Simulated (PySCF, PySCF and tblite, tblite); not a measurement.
# C9H10: conformers and averaged spectra, part 2 of 2

PySCF and tblite. Atoms count from 0.

### Step 9. Couplings, conformer 1: B3LYP/pcSseg-1+pcJ-1

The job: settings as JSON, then the geometry in Å.

```
{"job": {"xc": "B3LYP", "basis": {"default": "pcSseg-1", "H": "pcJ-1"}, "nuclei": ["H", "F", "P", "Si", "B"], "kind": "j"}, "charge": 0, "multiplicity": 1}
C      3.264946     0.483135     0.319373
C      2.188967    -0.205261     0.704338
C      1.228866    -0.890693    -0.220309
C     -0.187374    -0.375994    -0.096163
C     -1.262923    -1.251658     0.082809
C     -2.569090    -0.772284     0.177576
C     -2.818486     0.596191     0.096718
C     -1.753057     1.480292    -0.077483
C     -0.450190     0.997670    -0.170230
H      3.927053     0.963064     1.045277
H      3.525839     0.588271    -0.739223
H      1.955196    -0.281337     1.774136
H      1.228806    -1.974777    -0.013520
H      1.576669    -0.771277    -1.261337
H     -1.073376    -2.327161     0.147906
H     -3.395716    -1.473107     0.318638
H     -3.840791     0.974471     0.172319
H     -1.939079     2.555655    -0.138879
H      0.383936     1.694051    -0.296405
```

Standard output:

```text
coarse grid: 15976 points
cycle   1  E = -348.8023263584  dE =  1.164e+00  |g| = 4.641e-01  |ddm| = 3.931e+00
cycle   2  E = -348.7957021284  dE =  6.624e-03  |g| = 5.016e-01  |ddm| = 9.389e-01
cycle   3  E = -348.8644028048  dE = -6.870e-02  |g| = 3.057e-02  |ddm| = 5.013e-01
cycle   4  E = -348.8644135800  dE = -1.078e-05  |g| = 2.764e-02  |ddm| = 5.587e-02
cycle   5  E = -348.8646056334  dE = -1.921e-04  |g| = 9.280e-03  |ddm| = 3.515e-02
cycle   6  E = -348.8646285911  dE = -2.296e-05  |g| = 2.213e-03  |ddm| = 1.035e-02
cycle   7  E = -348.8646297668  dE = -1.176e-06  |g| = 3.944e-04  |ddm| = 1.910e-03
final grid: 154592 points
cycle   8  E = -348.9383425840  dE = -4.716e-05  |g| = 6.024e-03  |ddm| = 3.845e-02
cycle   9  E = -348.9383407612  dE =  1.823e-06  |g| = 6.571e-03  |ddm| = 1.184e-02
cycle  10  E = -348.9383524604  dE = -1.170e-05  |g| = 4.571e-04  |ddm| = 6.406e-03
cycle  11  E = -348.9383524818  dE = -2.137e-08  |g| = 3.470e-04  |ddm| = 7.199e-04
cycle  12  E = -348.9383525146  dE = -3.281e-08  |g| = 6.192e-05  |ddm| = 3.645e-04
cycle  13  E = -348.9383525154  dE = -8.329e-10  |g| = 2.601e-05  |ddm| = 7.403e-05
converged SCF energy = -348.9383525154

Indirect spin-spin couplings (Hz)
  i      j    bonds     total        FC       PSO       DSO        SD
  9 H   10 H    2      2.248     2.386     3.280    -3.418         -
  9 H   11 H    3     11.040    11.489     0.100    -0.549         -
  9 H   12 H    4     -2.851    -2.575     1.259    -1.535         -
  9 H   13 H    4     -0.455    -0.122     1.253    -1.586         -
 10 H   11 H    3     17.539    18.436     2.256    -3.153         -
 10 H   12 H    4     -3.172    -2.961     0.830    -1.042         -
 10 H   13 H    4     -0.410    -0.606    -1.449     1.646         -
 10 H   18 H    6      0.176     0.067    -0.672     0.780         -
 11 H   12 H    3      4.335     4.382     0.435    -0.482         -
 11 H   13 H    3     12.087    12.493     2.315    -2.721         -
 12 H   13 H    2    -16.066   -16.084     1.790    -1.772         -
 12 H   14 H    4     -0.158    -0.503    -1.757     2.102         -
 12 H   16 H    6     -0.265    -0.075     0.890    -1.080         -
 12 H   17 H    5      0.168     0.375     1.091    -1.298         -
 12 H   18 H    4     -0.286    -0.065     1.384    -1.605         -
 13 H   14 H    4     -1.398    -1.295     0.526    -0.630         -
 13 H   15 H    5      0.442     0.614     0.861    -1.032         -
 13 H   16 H    6     -1.346    -1.162     0.834    -1.017         -
 13 H   17 H    5      0.361     0.505     0.712    -0.856         -
 13 H   18 H    4     -1.287    -1.343    -0.442     0.499         -
 14 H   15 H    3      8.400     8.615     0.084    -0.299         -
 14 H   16 H    4      0.770     1.085     1.467    -1.782         -
 14 H   17 H    5      0.348     0.671     1.473    -1.796         -
 14 H   18 H    4      1.512     1.834     1.524    -1.845         -
 15 H   16 H    3      8.311     8.552     0.194    -0.435         -
 15 H   17 H    4      0.909     1.233     1.502    -1.827         -
 15 H   18 H    5      0.390     0.708     1.451    -1.770         -
 16 H   17 H    3      8.159     8.394     0.190    -0.424         -
 16 H   18 H    4      0.804     1.112     1.436    -1.744         -
 17 H   18 H    3      8.721     8.928     0.027    -0.234         -
```

Wall time 49 s (1 thread of Arm Neoverse V1, shared host); peak memory 1.2 GiB.

Key values: HOMO -6.76 eV, LUMO -0.45 eV; dipole 0.14 D.

### Step 10. Couplings, conformer 2: B3LYP/pcSseg-1+pcJ-1

The job: settings as JSON, then the geometry in Å.

```
{"job": {"xc": "B3LYP", "basis": {"default": "pcSseg-1", "H": "pcJ-1"}, "nuclei": ["H", "F", "P", "Si", "B"], "kind": "j"}, "charge": 0, "multiplicity": 1}
C      2.422854     0.076726     0.923373
C      2.347778    -0.503272    -0.274836
C      1.216206    -0.370983    -1.257122
C      0.081659     0.500840    -0.796394
C      0.085312     1.876054    -1.053967
C     -0.944878     2.693009    -0.592086
C     -1.997220     2.145015     0.140108
C     -2.010792     0.776472     0.406474
C     -0.978411    -0.036218    -0.057570
H      3.289845    -0.077588     1.570573
H      1.624707     0.724653     1.296677
H      3.173401    -1.146148    -0.606328
H      0.839520    -1.381557    -1.494555
H      1.623066     0.016230    -2.208134
H      0.910378     2.311140    -1.625171
H     -0.926610     3.764388    -0.806915
H     -2.807017     2.783442     0.501198
H     -2.832194     0.338081     0.978810
H     -0.991388    -1.108557     0.157372
```

Standard output:

```text
coarse grid: 15976 points
cycle   1  E = -348.7991470152  dE =  1.175e+00  |g| = 4.715e-01  |ddm| = 3.937e+00
cycle   2  E = -348.7870004205  dE =  1.215e-02  |g| = 5.277e-01  |ddm| = 9.949e-01
cycle   3  E = -348.8626854229  dE = -7.569e-02  |g| = 5.006e-02  |ddm| = 5.675e-01
cycle   4  E = -348.8628487567  dE = -1.633e-04  |g| = 4.302e-02  |ddm| = 7.933e-02
cycle   5  E = -348.8633174481  dE = -4.687e-04  |g| = 7.391e-03  |ddm| = 3.697e-02
cycle   6  E = -348.8633292391  dE = -1.179e-05  |g| = 2.039e-03  |ddm| = 7.725e-03
cycle   7  E = -348.8633301445  dE = -9.054e-07  |g| = 5.523e-04  |ddm| = 1.885e-03
final grid: 154592 points
cycle   8  E = -348.9378372100  dE = -4.483e-05  |g| = 6.275e-03  |ddm| = 3.937e-02
cycle   9  E = -348.9378344518  dE =  2.758e-06  |g| = 7.059e-03  |ddm| = 1.236e-02
cycle  10  E = -348.9378477286  dE = -1.328e-05  |g| = 7.352e-04  |ddm| = 6.884e-03
cycle  11  E = -348.9378478375  dE = -1.089e-07  |g| = 3.874e-04  |ddm| = 1.024e-03
cycle  12  E = -348.9378478797  dE = -4.219e-08  |g| = 5.332e-05  |ddm| = 4.225e-04
cycle  13  E = -348.9378478803  dE = -5.772e-10  |g| = 2.045e-05  |ddm| = 6.467e-05
converged SCF energy = -348.9378478803

Indirect spin-spin couplings (Hz)
  i      j    bonds     total        FC       PSO       DSO        SD
  9 H   10 H    2      1.916     2.020     3.132    -3.236         -
  9 H   11 H    3     11.512    11.983     0.084    -0.556         -
  9 H   12 H    4     -3.448    -3.168     1.264    -1.543         -
  9 H   13 H    4     -3.502    -3.223     1.260    -1.539         -
 10 H   11 H    3     17.989    18.897     2.170    -3.079         -
 10 H   12 H    4     -3.445    -3.201     0.977    -1.221         -
 10 H   13 H    4     -3.493    -3.252     0.961    -1.202         -
 11 H   12 H    3      4.719     4.745     0.322    -0.349         -
 11 H   13 H    3      4.608     4.638     0.342    -0.373         -
 11 H   16 H    7     -0.236    -0.072     0.767    -0.931         -
 12 H   13 H    2    -20.620   -20.672     1.773    -1.721         -
 12 H   14 H    4     -0.540    -0.358     1.172    -1.354         -
 12 H   15 H    5      0.212     0.411     1.039    -1.238         -
 12 H   16 H    6     -0.561    -0.368     0.883    -1.076         -
 12 H   18 H    4     -0.359    -0.609    -1.426     1.676         -
 13 H   14 H    4     -0.342    -0.597    -1.447     1.702         -
 13 H   16 H    6     -0.541    -0.348     0.883    -1.076         -
 13 H   17 H    5      0.205     0.405     1.042    -1.242         -
 13 H   18 H    4     -0.517    -0.334     1.183    -1.367         -
 14 H   15 H    3      8.502     8.714     0.054    -0.266         -
 14 H   16 H    4      0.799     1.109     1.454    -1.764         -
 14 H   17 H    5      0.368     0.687     1.469    -1.788         -
 14 H   18 H    4      1.504     1.820     1.543    -1.859         -
 15 H   16 H    3      8.289     8.527     0.183    -0.421         -
 15 H   17 H    4      0.909     1.232     1.499    -1.821         -
 15 H   18 H    5      0.369     0.688     1.469    -1.788         -
 16 H   17 H    3      8.284     8.522     0.182    -0.420         -
 16 H   18 H    4      0.799     1.109     1.453    -1.763         -
 17 H   18 H    3      8.511     8.723     0.053    -0.265         -
```

Run time: 50 s. Hardware: 1 thread of Arm Neoverse V1, shared host; peak memory 1.2 GiB.

In short: HOMO -6.85 eV, LUMO -0.38 eV; dipole 0.29 D.

### Step 11. Boltzmann average: properties at WP04/pcSseg-1 in chloroform

The job: settings as JSON, then the geometry in Å.

```
{"job": {"study": "conf", "smiles": "C=CCc1ccccc1", "search": {"seed": 8119, "n_embed": 90, "ff_keep": 18, "window": 3.0, "nmax": 8, "temps": [250, 273.15, 298.15, 323.15, 373.15], "t_ref": 298.15, "order": 0.002, "geom": true}, "level": {"nmr": {"xc": "WP04", "basis": "pcSseg-1", "solvent": "chloroform"}, "sp": {"xc": "CAM-B3LYP", "basis": "def2-SVPD", "solvent": "chloroform"}, "j": {"xc": "B3LYP", "basis": {"default": "pcSseg-1", "H": "pcJ-1"}, "nuclei": ["H", "F", "P", "Si", "B"], "top": 4}}, "kind": "conf"}, "charge": 0, "multiplicity": 1}
C      3.264946     0.483135     0.319373
C      2.188967    -0.205261     0.704338
C      1.228866    -0.890693    -0.220309
C     -0.187374    -0.375994    -0.096163
C     -1.262923    -1.251658     0.082809
C     -2.569090    -0.772284     0.177576
C     -2.818486     0.596191     0.096718
C     -1.753057     1.480292    -0.077483
C     -0.450190     0.997670    -0.170230
H      3.927053     0.963064     1.045277
H      3.525839     0.588271    -0.739223
H      1.955196    -0.281337     1.774136
H      1.228806    -1.974777    -0.013520
H      1.576669    -0.771277    -1.261337
H     -1.073376    -2.327161     0.147906
H     -3.395716    -1.473107     0.318638
H     -3.840791     0.974471     0.172319
H     -1.939079     2.555655    -0.138879
H      0.383936     1.694051    -0.296405
```

Standard output:

```text
conformer  sym    E(xTB)   E(DFT)   G(298.15 K)  weight  dipole/D
    1     C1      0.000    0.233    0.000   0.6184    0.275
    2     Cs      0.048    0.000    0.286   0.3816    0.545

mean shielding (ppm) by class
class atoms           250 K   273.15 K   298.15 K   323.15 K   373.15 K
  0 C  0             50.588     50.586     50.585     50.584     50.582
  1 C  1             25.036      25.06     25.082       25.1     25.128
  2 C  2            129.174    129.154    129.137    129.122    129.098
  3 C  3             26.392      26.37      26.35     26.333     26.307
  4 C  4,8           37.375     37.396     37.414     37.429     37.453
  5 C  5,7           39.004     39.004     39.004     39.004     39.004
  6 C  6             40.697     40.698     40.699       40.7     40.701
  7 H  9             26.407     26.405     26.404     26.403     26.401
  8 H  10            26.727     26.712     26.699     26.689     26.672
  9 H  11            25.678     25.681     25.684     25.687     25.691
 10 H  12,13         28.287     28.287     28.287     28.287     28.287
 11 H  14,18         24.408     24.408     24.408     24.407     24.407
 12 H  15,17         24.324     24.324     24.325     24.326     24.327
 13 H  16            24.394     24.395     24.395     24.396     24.397
```

The search (ETKDG and KDG, MMFF94s, GFN2-xTB) embedded 90 structures, kept 2 distinct ones after the force field and 2 after xTB; 2 were carried on (window 3.0 kcal/mol at the search's own energies). Energies: CAM-B3LYP/def2-SVPD in chloroform with D3(BJ).

Conformer by conformer (298 K):

| no. | group | mirror pair | ΔE xTB | ΔE DFT | ΔG | weight (%) | μ (D) | C0–C1–C2–C3 (°) | C1–C2–C3–C4 (°) | A, B, C (GHz) |
| --- | --- | --- | --- | --- | --- | --- | --- | --- | --- | --- |
| 1 | C1 | yes | 0.00 | 0.23 | 0.00 | 61.8 | 0.28 | -120 | -129 | 4.21, 0.98, 0.83 |
| 2 | Cs | no | 0.05 | 0.00 | 0.29 | 38.2 | 0.55 | 0 | 89 | 3.40, 1.11, 1.04 |

Energies in kcal/mol. ΔG holds xTB vibrations and rotation, symmetry numbers and mirror pairs.

Weights (%) by temperature:

| no. | 250 K | 273 K | 298 K | 323 K | 373 K |
| --- | --- | --- | --- | --- | --- |
| 1 | 59.5 | 60.7 | 61.8 | 62.8 | 64.2 |
| 2 | 40.5 | 39.3 | 38.2 | 37.2 | 35.8 |

Other ways of weighting, at the same temperature:

| scheme | 1 | 2 | mean μ (D) |
| --- | --- | --- | --- |
| DFT free energy | 62 | 38 | 0.38 |
| DFT energy, symmetry counted | 57 | 43 | 0.39 |
| DFT energy alone | 40 | 60 | 0.44 |
| xTB energy, symmetry counted | 68 | 32 | 0.36 |
| xTB free energy | 72 | 28 | 0.35 |
| lowest conformer only | 100 | 0 | 0.28 |
| equal weights | 50 | 50 | 0.41 |
| conformers found from three starts alone | 100 | 0 | 0.28 |

Shifts against references run at the same level (¹H TMS 31.55, ¹³C TMS 173.1 ppm of shielding), by class of atoms, at 298 K:

| atoms | environment | no. 1 | no. 2 | average | measured |
| --- | --- | --- | --- | --- | --- |
| C1 | alkene CH | 147.3 | 149.2 | 148.0 | – |
| C3 | substituted aromatic carbon | 147.4 | 145.7 | 146.8 | – |
| C4, C8 | aromatic CH | 135.1 | 136.7 | 135.7 | – |
| C5, C7 | aromatic CH | 134.1 | 134.1 | 134.1 | – |
| C6 | aromatic CH | 132.4 | 132.5 | 132.4 | – |
| C0 | terminal =CH2 carbon | 122.6 | 122.5 | 122.5 | – |
| C2 | sp3 CH2 on an aromatic ring | 44.6 | 43.0 | 44.0 | – |
| H15, H17 | hydrogen on an aromatic CH | 7.20 | 7.26 | 7.22 | – |
| H16 | hydrogen on an aromatic CH | 7.13 | 7.19 | 7.15 | – |
| H14, H18 | hydrogen on an aromatic CH | 7.15 | 7.12 | 7.14 | – |
| H11 | hydrogen on an alkene CH | 5.76 | 6.04 | 5.86 | 5.89 |
| H9 | hydrogen on a terminal =CH2 carbon | 5.19 | 5.07 | 5.14 | 5.00 |
| H10 | hydrogen on a terminal =CH2 carbon | 5.29 | 4.13 | 4.85 | 5.01 |
| H12, H13 | hydrogen on an sp3 CH2 on an aromatic ring | 3.27 | 3.25 | 3.26 | – |

Measured: solution, not stated per compound (mostly CDCl3 or CCl4); Pretsch, Buehlmann, Badertscher, Structure Determination of Organic Compounds, 4th ed. (2009).

Couplings (Hz, B3LYP/pcSseg-1+pcJ-1; one pair named for each class, the eight largest averages at most for each number of bonds), from conformers that hold 100 % of the weight:

| pair | bonds | no. 1 | no. 2 | average |
| --- | --- | --- | --- | --- |
| H12–H13 | 2 | -16.1 | -20.6 | -17.8 |
| H9–H10 | 2 | 2.2 | 1.9 | 2.1 |
| H10–H11 | 3 | 17.5 | 18.0 | 17.7 |
| H9–H11 | 3 | 11.0 | 11.5 | 11.2 |
| H14–H15 | 3 | 8.6 | 8.5 | 8.5 |
| H15–H16 | 3 | 8.2 | 8.3 | 8.2 |
| H11–H12 | 3 | 8.2 | 4.7 | 6.9 |
| H10–H12 | 4 | -1.8 | -3.5 | -2.4 |
| H9–H12 | 4 | -1.6 | -3.5 | -2.4 |
| H14–H18 | 4 | 1.5 | 1.5 | 1.5 |
| H15–H17 | 4 | 0.9 | 0.9 | 0.9 |
| H14–H16 | 4 | 0.8 | 0.8 | 0.8 |
| H12–H14 | 4 | -0.8 | -0.4 | -0.7 |

Effective distances for nuclear Overhauser effects, ⟨r⁻⁶⟩^(−1/6) as a mean over all pairs of two classes, so longer than the nearest pair where a class holds remote atoms (Å): H9···H10 1.87; H9···H11 2.44; H15···H16 2.49; H11···H12 2.64; H12···H14 2.76; H14···H15 2.78; H10···H12 2.86; H10···H11 3.09.

### Step 12. Outcome

This closing draws on all 2 parts.

```
                                         quantity                                                value
                                       conformers  2; the first in weight is no. 1 (C1), 62 % at 298 K
                          root-mean-square dipole                                               0.40 D
averaged ¹³C shifts (WP04/pcSseg-1 in chloroform)   148.0, 146.8, 135.7, 134.1, 132.4, 122.5, 44.0 ppm
 averaged ¹H shifts (WP04/pcSseg-1 in chloroform)         7.22, 7.15, 7.14, 5.86, 5.14, 4.85, 3.26 ppm
```

In words: Conformer 1 leads with 62 % at 298 K, and its share goes from 59 % at 250 K to 64 % at 373 K. It is not the lowest in DFT energy (no. 2 is): its mirror image counts too, which doubles its weight. xTB puts no. 1 lowest, DFT no. 2. Among conformers over 5 %, H10 differs by 1.15 ppm, while the average moves by 0.05 ppm from 250 to 373 K. Against 3 measured ¹H shifts the average misses by 0.11 ppm, the leading conformer alone by 0.20 ppm. Vibration is missing from the shifts, so part of that gap is not the functional's. Among vicinal couplings, H11–H12 differs most between the conformers listed (8.2 for no. 1, 4.7 for no. 2; average 6.9 Hz).
